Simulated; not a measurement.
# InSe: response to strain

InSe is deformed so: zz strain of -1 %. What stress and forces result, by LAPW, PAW and all-electron datasets made for the crystal?

Computed with an electronic-structure code (DFT PBEsol, scalar-relativistic, unless a step's input says otherwise).

## 1. Starting point

It takes space group C2/m (No. 12, monoclinic). Conventional cell: a = 11.736 Å, b = 4.110 Å, c = 4.610 Å, α = 90.00°, β = 110.30°, γ = 90.00°. In (site symmetry m) has 3 Se at 2.58 to 2.78 Å and 1 In at 2.74 Å as nearest neighbours. Se (site symmetry m) has 3 In at 2.58 to 2.78 Å as nearest neighbours.

Coordinates:

```
In Se
1.0
     5.86790   -2.05500    0.00000
     5.86790    2.05500    0.00000
    -1.59942    0.00000    4.32366
In Se
2 2
Direct
  0.88400 0.88400 0.00500
  0.11600 0.11600 0.99500
  0.66000 0.66000 0.64200
  0.34000 0.34000 0.35800
```

Atoms are numbered in the order of the input: In1, In2, Se3, Se4.

## 2. The deformed structure

Space group C2/m before, C2/m after.

## 3. All-electron LAPW

Input file input.yaml:

```yaml
crystal:
  lattice:
    - [5.8679026766, -2.055, 0.0]
    - [5.8679026766, 2.055, 0.0]
    - [-1.5994156962, 0.0, 4.2804198423]
  atoms:
    - { symbol: In, position: [0.884, 0.884, 0.005] }
    - { symbol: In, position: [0.116, 0.116, 0.995] }
    - { symbol: Se, position: [0.66, 0.66, 0.642] }
    - { symbol: Se, position: [0.34, 0.34, 0.358] }
kpoints:
  mp_grid: { grid: [7, 7, 6] }
  band_path:
    path:
      - [0.0, 0.0, 0.0]
      - [-0.2849428405, 0.2849428405, 0.0]
      - [-0.7150571595, -0.2849428405, 0.0]
      - [-0.5, -0.5, 0.0]
      - [0.0, 0.0, 0.0]
      - [-0.5, -0.5, 0.5]
      - [-0.7464694331, -0.2535305669, 0.5]
      - [-0.2535305669, 0.2535305669, 0.5]
      - [0.0, 0.0, 0.5]
    npoints: 5
scf:
  occupations: { method: fermi_dirac, width: 0.02 }
hamiltonian:
  xc: pbesol
  pseudopotentials: { kind: all_electron, lapw: { basis_error: 0.0005 } }
output:
  forces: true
  stress: true
  eigenvalues: true
```

The run is started by

```sh
$ dft run input.yaml --threads 1 --pin off --max-ram 6144MiB --backend cpu --events-out ev --progress --plain --runs-dir out
```

What it wrote, shortened:

```text
LAPW: plane waves up to 9.073 Å⁻¹, error target 5.0e-4 eV per atom; small_component_spin mean_spin; Se in spheres of 1.241 Å, 24 of its electrons in bands, Dirac shells []; In in spheres of 1.330 Å, 21 of its electrons in bands, Dirac shells []
[...]
Pseudopotentials: kind: all_electron
Pseudopotential: In, LAPW, valence charge 21, Koelling and Harmon's equation, gaussian nucleus
Pseudopotential: Se, LAPW, valence charge 24, Koelling and Harmon's equation, gaussian nucleus
Functional definition: PBEsol
[...]
Crystal: 4 atoms, lattice volume = 103.231 Å³
Basis set: ecut = 313.61754948786734 eV, 1295 PW (Γ), FFT grids on a1−a2, a2, a3, exchange–correlation at level 2
Bands: 54, of which v1, the nominal top of the filled ones, is band 45 counted from 1 (44 counted from 0)
Symmetry: 4 space group operations
Space group: C2/m (ITA 12), of the structure as read, at distance tolerance 4.7e-5 Å
k-points: 88 of 294
[...]
SCF iter   1: F=—  HF=-452111.002553 eV  |F-HF|=—  |Δ(HF+E_count)|=         —  Δρ=2.66e-2  dr2=1.38e0  ethr=1.54e-3  ⟨swp⟩=2.0  Hψ=29951  notcnv=0
[...]
the basis was enlarged: its passes take 762.0 KiB over the memory plan, 1 of 1 planned eigensolver slots
[...]
SCF iter   9: F=-452110.528061 eV  HF=-452110.528061 eV  |F-HF|=4.54e-9  |Δ(HF+E_count)|=   1.80e-7  Δρ=3.78e-6  dr2=2.20e-8  ethr=2.42e-10  ⟨swp⟩=3.0  Hψ=14262  notcnv=0
[...]
NSCF: frozen V_eff on 41 k-points
SCF converged after 9 iterations
Free energy (F): -452110.528061 eV
[...]
E sigma→0 (E₀):  -452110.528061 eV
Fermi energy:    10.892551 eV
[...]
--- Forces (eV/Å), atoms counted from 1 ---
  atom   1  In    -0.09776834     0.00000000     0.50813169
  atom   2  In     0.09776834     0.00000000    -0.50813169
  atom   3  Se    -0.73774246     0.00000000    -0.12802310
  atom   4  Se     0.73774246     0.00000000     0.12802310
[...]
--- Stress (GPa, compression-positive) ---
        2.339122       0.000000       2.403913
        0.000000      -1.181891       0.000000
        2.403913       0.000000      -0.000232
  P = ⅓ Tr σ = 0.3857 GPa (3.857 kbar)
--- Band table (eV; the first three rows and the last of 88) ---
[...]
```

Wall time 3.3 min (1 thread of Arm Neoverse V1, shared host); peak memory 1.1 GiB.

In short: pressure 0.39 GPa; gap 0.86 eV; largest force 0.749 eV/Å.

## 4. PAW with frozen cores

Input file input.yaml:

```yaml
crystal:
  lattice:
    - [5.8679026766, -2.055, 0.0]
    - [5.8679026766, 2.055, 0.0]
    - [-1.5994156962, 0.0, 4.2804198423]
  atoms:
    - { symbol: In, position: [0.884, 0.884, 0.005] }
    - { symbol: In, position: [0.116, 0.116, 0.995] }
    - { symbol: Se, position: [0.66, 0.66, 0.642] }
    - { symbol: Se, position: [0.34, 0.34, 0.358] }
kpoints:
  mp_grid: { grid: [7, 7, 6] }
scf:
  occupations: { method: fermi_dirac, width: 0.02 }
hamiltonian:
  xc: pbesol
  pseudopotentials: { kind: paw }
output:
  forces: true
  stress: true
  eigenvalues: true
  efg: { contact_densities: true }
```

The run is started by

```sh
$ dft run input.yaml --threads 1 --pin off --max-ram 6144MiB --backend cpu --events-out ev --progress --plain --runs-dir out
```

What it wrote, shortened:

```text
In: output.efg is read without spin–orbit coupling, which moves field gradients at and beside such atoms by some per cent and up to a factor of two; PAW files take it under magnetization.noncollinear and magnetization.spin_orbit
[...]
Pseudopotentials: kind: paw
Pseudopotential: In, paw, valence charge 13, recommended cutoff 420 eV (normal)
Pseudopotential: Se, paw, valence charge 16, recommended cutoff 420 eV (normal)
[... 1 set-up line as earlier in the session ...]
[...]
Crystal: 4 atoms, lattice volume = 103.231 Å³
Basis set: ecut = 420 eV, 2029 PW (Γ), exchange–correlation on 90×90×64 points (8 copies of the dense FFT grid, shifted against one another)
Bands: 35, of which v1, the nominal top of the filled ones, is band 29 counted from 1 (28 counted from 0)
[... 2 set-up lines as earlier in the session ...]
k-points: 88 of 294
[...]
--- Stress (GPa, compression-positive) ---
        2.328883       0.000000       2.405414
        0.000000      -1.192990       0.000000
        2.405413       0.000000      -0.009053
  P = ⅓ Tr σ = 0.3756 GPa (3.756 kbar)
--- PAW observables at the nuclei: V_zz in 10²¹ V/m², potentials from the cell's mean, atoms counted from 1 ---
  atom   1  In V_zz =   -18.293134   η = 0.0462   by run symmetry: allowed
            electrostatic potential = -7937.475520 V   contact ρ = 1131374.335149 e/Å³
  atom   2  In V_zz =   -18.293134   η = 0.0462   by run symmetry: allowed
            electrostatic potential = -7937.475520 V   contact ρ = 1131374.335149 e/Å³
  atom   3  Se V_zz =    +7.761776   η = 0.4205   by run symmetry: allowed
            electrostatic potential = -4711.544171 V   contact ρ = 262403.312140 e/Å³
  atom   4  Se V_zz =    +7.761776   η = 0.4205   by run symmetry: allowed
            electrostatic potential = -4711.544171 V   contact ρ = 262403.312140 e/Å³
--- Band table (eV; the first three rows and the last of 88) ---
[...]
```

It took 24 s on 1 thread of Arm Neoverse V1, shared host; peak memory 0.57 GiB.

This run gives: pressure 0.38 GPa; gap on the k mesh 0.88 eV; largest force 0.749 eV/Å; Vzz In1 -18.29 (η = 0.05), Se3 7.76 (η = 0.42) (10²¹ V/m²).

## 5. All-electron PAW on datasets made for the crystal

input.yaml: that of step 4 with these lines changed.

```diff
@@ -16,3 +16,3 @@
   xc: pbesol
-  pseudopotentials: { kind: paw }
+  pseudopotentials: { kind: all_electron, datasets: crystal }
 output:
```

The run is started by

```sh
$ dft run input.yaml --threads 1 --pin off --max-ram 6144MiB --backend cpu --events-out ev --progress --plain --runs-dir out
```

What it wrote, shortened:

```text
[...]
In: output.efg is read without spin–orbit coupling, which moves field gradients at and beside such atoms by some per cent and up to a factor of two; PAW files take it under magnetization.noncollinear and magnetization.spin_orbit
[...]
[... 1 set-up line as earlier in the session ...]
Pseudopotential: In, paw, valence charge 21, recommended cutoff 240 eV (normal), Koelling and Harmon's equation, gaussian nucleus
Pseudopotential: Se, paw, valence charge 16, recommended cutoff 240 eV (normal), Koelling and Harmon's equation, gaussian nucleus
[... 1 set-up line as earlier in the session ...]
[...]
Crystal: 4 atoms, lattice volume = 103.231 Å³
Basis set: ecut = 240 eV, 861 PW (Γ), exchange–correlation on 64×64×48 points (8 copies of the dense FFT grid, shifted against one another)
Bands: 23, of which v1, the nominal top of the filled ones, is band 19 counted from 1 (18 counted from 0)
[...]
--- PAW observables at the nuclei: V_zz in 10²¹ V/m², potentials from the cell's mean, atoms counted from 1 ---
  atom   1  In V_zz =   -18.243555   η = 0.0453   by run symmetry: allowed
            electrostatic potential = -7935.503528 V   contact ρ = 1131304.417108 e/Å³
  atom   2  In V_zz =   -18.243555   η = 0.0453   by run symmetry: allowed
            electrostatic potential = -7935.503528 V   contact ρ = 1131304.417108 e/Å³
  atom   3  Se V_zz =    +7.830839   η = 0.4231   by run symmetry: allowed
            electrostatic potential = -4709.896988 V   contact ρ = 262471.283804 e/Å³
  atom   4  Se V_zz =    +7.830839   η = 0.4231   by run symmetry: allowed
            electrostatic potential = -4709.896988 V   contact ρ = 262471.283804 e/Å³
--- Band table (eV; the first three rows and the last of 88) ---
  k-point 0: bands = ["-4.2293", "-4.1764", "-3.8624", "-3.8410", "-3.7959", "-3.7919", "-3.7700", "-3.7073", "-3.6828", "-3.5339", "-3.0780", "-1.0146", "5.7406", "6.3356", "6.3767", "7.6183", "8.0909", "8.6836", "9.2597", "13.2339"]
[...]
```

Wall time 31 s (1 thread of Arm Neoverse V1, shared host); peak memory 0.78 GiB.

In short: pressure 0.39 GPa; gap on the k mesh 0.89 eV; largest force 0.749 eV/Å; Vzz In1 -18.24 (η = 0.05), Se3 7.83 (η = 0.42) (10²¹ V/m²).

## 6. Stress and forces compared

Stress (GPa, compression positive):

| method | xx | yy | zz | yz | xz | xy |
| --- | --- | --- | --- | --- | --- | --- |
| LAPW | 2.34 | -1.18 | 0.00 | 0.00 | 2.40 | 0.00 |
| PAW | 2.33 | -1.19 | -0.01 | 0.00 | 2.41 | 0.00 |
| crystal datasets | 2.34 | -1.18 | 0.00 | 0.00 | 2.40 | 0.00 |

Forces (eV/Å):

```csv
atom,LAPW x,LAPW y,LAPW z,PAW x,PAW y,PAW z,crystal datasets x,crystal datasets y,crystal datasets z
In1,-0.098,0.000,0.508,-0.098,0.000,0.509,-0.098,0.000,0.508
In2,0.098,0.000,-0.508,0.098,0.000,-0.509,0.098,0.000,-0.508
Se3,-0.738,0.000,-0.128,-0.738,0.000,-0.127,-0.738,0.000,-0.128
Se4,0.738,0.000,0.128,0.738,0.000,0.127,0.738,0.000,0.128
```

| method | pressure (GPa) | gap on the k mesh (eV) | largest force (eV/Å) | Vzz In1 (10²¹ V/m²) | Vzz Se3 (10²¹ V/m²) | SCF cycles, all passes |
| --- | --- | --- | --- | --- | --- | --- |
| LAPW | 0.39 | 0.89 | 0.749 | – | – | 9 |
| PAW | 0.38 | 0.88 | 0.749 | -18.29 | 7.76 | 6 |
| crystal datasets | 0.39 | 0.89 | 0.749 | -18.24 | 7.83 | 9 |

## 7. Outcome

| quantity | value |
| --- | --- |
| pressure | LAPW 0.39, PAW 0.38, crystal datasets 0.39 GPa |
| largest shear or deviatoric stress (LAPW) | 2.40 GPa |

In words: The largest part of the stress beyond the pressure is 2.40 GPa in size, in the xz component; the atoms are carried along and not relaxed. No run of the undeformed cell stands beside it, so the pressure holds what the given cell had before the change. PAW: stress within 0.01 GPa of LAPW, forces within 1 meV/Å. Crystal datasets: stress within 0.01 GPa of LAPW, forces within 1 meV/Å.
